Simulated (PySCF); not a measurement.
# C3H9As: electronic structure in real space

Aim: take C3H9As and analyse its density (charges, bond critical points, surface potential), see where an electron leaves and enters and measure its response to a uniform field.

The runs use PySCF 2.14.0; levels as typed in each script, gas phase, geometry from GFN2-xTB.

**1. Where the work starts**

SMILES `C[As](C)C`, 13 atoms, charge 0, spin multiplicity 1.

Bond lengths: C1–As2 1.975 Å, C1–H5 1.089 Å, C1–H6 1.089 Å, C1–H7 1.089 Å, As2–C3 1.975 Å, As2–C4 1.974 Å, C3–H8 1.089 Å, C3–H9 1.090 Å, C3–H10 1.089 Å, C4–H11 1.089 Å, C4–H12 1.089 Å, C4–H13 1.089 Å. Angles: As2–C1–H5 110.8°, As2–C1–H6 110.3°, As2–C1–H7 110.3°, H5–C1–H6 108.7°, H5–C1–H7 108.7°, H6–C1–H7 108.0°, C1–As2–C3 96.4°, C1–As2–C4 96.5°, C3–As2–C4 96.5°, As2–C3–H8 110.8°, As2–C3–H9 110.2°, As2–C3–H10 110.3°, H8–C3–H9 108.9°, H8–C3–H10 108.7°, H9–C3–H10 108.0°, As2–C4–H11 110.8°, As2–C4–H12 110.3°, As2–C4–H13 110.3° and more.

Geometry (Å):

```mol
C3H9As
  3D, bonds by distance, orders not assigned

 13 12  0  0  0  0  0  0  0  0999 V2000
    0.6053   -1.5894    0.5226 C   0  0
   -0.0005    0.0005   -0.4801 As  0  0
    1.0752    1.3171    0.5242 C   0  0
   -1.6786    0.2706    0.5248 C   0  0
    0.5420   -1.4165    1.5959 H   0  0
    1.6369   -1.8260    0.2683 H   0  0
   -0.0105   -2.4521    0.2705 H   0  0
    0.9604    1.1718    1.5973 H   0  0
    0.7630    2.3304    0.2701 H   0  0
    2.1289    1.2168    0.2700 H   0  0
   -1.4958    0.2391    1.5978 H   0  0
   -2.1184    1.2347    0.2725 H   0  0
   -2.3996   -0.5047    0.2716 H   0  0
  1  2  8  0
  2  3  8  0
  2  4  8  0
  1  5  8  0
  1  6  8  0
  1  7  8  0
  3  8  8  0
  3  9  8  0
  3 10  8  0
  4 11  8  0
  4 12  8  0
  4 13  8  0
M  END
```

**2. Density, bond paths and surface potential (PBE0/def2-tzvp)**

input.py

```python
import numpy as np
from pyscf import gto, scf, dft
from pyscf.scf import atom_ks, atom_hf
from scipy.linalg import block_diag

def solve(mol, dm0=None, hcore=None):
    mf = (dft.UKS if mol.spin else dft.RKS)(mol, xc='pbe0')
    mf.grids.level = 3
    mf = mf.density_fit(auxbasis='def2-universal-jkfit')
    mf.conv_tol, mf.max_cycle = 1e-8, 80
    if hcore is not None:
        mf.get_hcore = lambda *args: hcore
    mf.kernel(dm0)
    if not mf.converged:
        mf = mf.newton().run(mf.mo_coeff, mf.mo_occ, max_cycle=30)
    assert mf.converged, 'SCF not converged'
    return mf

mol = gto.M(atom='''
C      0.60526    -1.58941     0.52264
As    -0.00054     0.00051    -0.48012
C      1.07516     1.31710     0.52421
C     -1.67859     0.27056     0.52480
H      0.54197    -1.41648     1.59593
H      1.63693    -1.82597     0.26832
H     -0.01048    -2.45206     0.27045
H      0.96042     1.17179     1.59733
H      0.76295     2.33045     0.27014
H      2.12886     1.21679     0.26997
H     -1.49577     0.23911     1.59785
H     -2.11842     1.23474     0.27253
H     -2.39963    -0.50465     0.27158
''', basis='def2-tzvp', charge=0, spin=0, verbose=4)
mf = solve(mol)
mf.analyze()
# spherically averaged free atoms, for the promolecule
atm = atom_ks.get_atm_nrks(mol, xc='pbe0')
pro = block_diag(*[(atm[a[0]][2] * atm[a[0]][3]) @ atm[a[0]][2].T for a in mol._atom])
np.savez('result.npz', e=mf.e_tot, c=mf.mo_coeff, occ=mf.mo_occ, eps=mf.mo_energy, pro=pro, dip=mf.dip_moment(verbose=0), s2=mf.spin_square()[0])
```

On the command line:

```bash
$ OMP_NUM_THREADS=1 python input.py
```

**4. Removing and adding an electron (PBE0/def2-tzvp)**

input.py

```python
import numpy as np
from pyscf import gto, scf, dft
from pyscf.scf import atom_ks, atom_hf
from scipy.linalg import block_diag

def solve(mol, dm0=None, hcore=None):
    mf = (dft.UKS if mol.spin else dft.RKS)(mol, xc='pbe0')
    mf.grids.level = 3
    mf = mf.density_fit(auxbasis='def2-universal-jkfit')
    mf.conv_tol, mf.max_cycle = 1e-8, 80
    if hcore is not None:
        mf.get_hcore = lambda *args: hcore
    mf.kernel(dm0)
    if not mf.converged:
        mf = mf.newton().run(mf.mo_coeff, mf.mo_occ, max_cycle=30)
    assert mf.converged, 'SCF not converged'
    return mf

mol = gto.M(atom='''
C      0.60526    -1.58941     0.52264
As    -0.00054     0.00051    -0.48012
C      1.07516     1.31710     0.52421
C     -1.67859     0.27056     0.52480
H      0.54197    -1.41648     1.59593
H      1.63693    -1.82597     0.26832
H     -0.01048    -2.45206     0.27045
H      0.96042     1.17179     1.59733
H      0.76295     2.33045     0.27014
H      2.12886     1.21679     0.26997
H     -1.49577     0.23911     1.59785
H     -2.11842     1.23474     0.27253
H     -2.39963    -0.50465     0.27158
''', basis='def2-tzvp', charge=0, spin=0, verbose=4)
mf = solve(mol)
out = dict(e0=mf.e_tot, dm0=mf.make_rdm1(), c=mf.mo_coeff, occ=mf.mo_occ, eps=mf.mo_energy)
for name, dq, spin in [('cation', 1, 1)]:
    ion = mol.copy().set(charge=mol.charge + dq, spin=spin).build()
    mi = solve(ion)
    if spin and dq > 0 and mol.nao < 130:
        c, _, stable, _ = mi.stability(return_status=True)
        if not stable:
            mi = solve(ion, mi.make_rdm1(c, mi.mo_occ))
    print(name, 'vertical energy change / eV', (mi.e_tot - mf.e_tot) * 27.211386)
    out.update({'e_' + name: mi.e_tot, 'dm_' + name: mi.make_rdm1(), 's2_' + name: mi.spin_square()[0], 'eps_' + name: mi.mo_energy, 'occ_' + name: mi.mo_occ})
# spherically averaged free atoms, for the promolecule
atm = atom_ks.get_atm_nrks(mol, xc='pbe0')
pro = block_diag(*[(atm[a[0]][2] * atm[a[0]][3]) @ atm[a[0]][2].T for a in mol._atom])
np.savez('result.npz', pro=pro, **out)
```

**6. Response to an electric field (PBE0/def2-tzvp)**

input.py

```python
import numpy as np
from pyscf import gto, scf, dft
from pyscf.scf import atom_ks, atom_hf
from scipy.linalg import block_diag

def solve(mol, dm0=None, hcore=None):
    mf = (dft.UKS if mol.spin else dft.RKS)(mol, xc='pbe0')
    mf.grids.level = 3
    mf = mf.density_fit(auxbasis='def2-universal-jkfit')
    mf.conv_tol, mf.max_cycle = 1e-8, 80
    if hcore is not None:
        mf.get_hcore = lambda *args: hcore
    mf.kernel(dm0)
    if not mf.converged:
        mf = mf.newton().run(mf.mo_coeff, mf.mo_occ, max_cycle=30)
    assert mf.converged, 'SCF not converged'
    return mf

mol = gto.M(atom='''
C      0.60526    -1.58941     0.52264
As    -0.00054     0.00051    -0.48012
C      1.07516     1.31710     0.52421
C     -1.67859     0.27056     0.52480
H      0.54197    -1.41648     1.59593
H      1.63693    -1.82597     0.26832
H     -0.01048    -2.45206     0.27045
H      0.96042     1.17179     1.59733
H      0.76295     2.33045     0.27014
H      2.12886     1.21679     0.26997
H     -1.49577     0.23911     1.59785
H     -2.11842     1.23474     0.27253
H     -2.39963    -0.50465     0.27158
''', basis='def2-tzvp', charge=0, spin=0, verbose=4)
field = np.array([0.004, 0.0, 0.0])  # atomic units
mol.set_common_orig(mol.atom_charges() @ mol.atom_coords() / mol.atom_charges().sum())
mf = solve(mol)
out = dict(dm0=mf.make_rdm1(), d0=mf.dip_moment(unit='AU'), e0=mf.e_tot)
for name, sign in (('p', 1), ('m', -1)):
    h = mf.get_hcore() + sign * np.einsum('x,xij->ij', field, mol.intor('int1e_r'))
    mi = solve(mol, mf.make_rdm1(), h)
    out.update({'dm' + name: mi.make_rdm1(), 'd' + name: mi.dip_moment(unit='AU'), 'e' + name: mi.e_tot})
# spherically averaged free atoms, for the promolecule
atm = atom_ks.get_atm_nrks(mol, xc='pbe0')
pro = block_diag(*[(atm[a[0]][2] * atm[a[0]][3]) @ atm[a[0]][2].T for a in mol._atom])
np.savez('result.npz', pro=pro, **out)
```

(Steps that only read results are left out.)

**Question.** What will these runs give? Wanted: dipole moment; HOMO, LUMO; vertical ionisation energy; polarisability along the field.

**Answer**, as computed:

| quantity | value |
| --- | --- |
| dipole moment (PBE0/def2-tzvp) | 1.00 D |
| HOMO, LUMO (PBE0/def2-tzvp) | -6.50, 1.14 eV |
| vertical ionisation energy (PBE0/def2-tzvp) | 8.55 eV |
| polarisability along the field (PBE0/def2-tzvp) | 72.8 bohr³ |

In words: At PBE0/def2-tzvp: The highest Hirshfeld charge is on As2 (+0.20 e), the lowest on C1, C3 and C4 (−0.18 e). A measured dipole moment of C3H9As is 0.86 D (NIST CCCBDB Release 22 (SRD 101), experimental dipoles); the calculated 1.00 D misses it by +0.14 D. The geometry is from GFN2-xTB, and vibration is left out. The ionisation energy from two SCF runs, 8.55 eV, lies 2.1 eV above −ε(HOMO) = 6.50 eV of the same level, PBE0/def2-tzvp, since self-interaction lifts this functional's HOMO. All values hold at the given geometry, in the gas phase.

**Sources of the measured values.**

From NIST CCCBDB Release 22 (SRD 101), experimental dipoles, for the gas of C3H9As: dipole moment 0.86 D.

Run times: 3 timed runs behind this (inputs of 13 atoms) took 23 to 59 s of wall time each, on one thread of Intel Xeon Platinum 8259CL (Skylake/Cascade Lake). The hosts were shared with other jobs, which can slow a run.
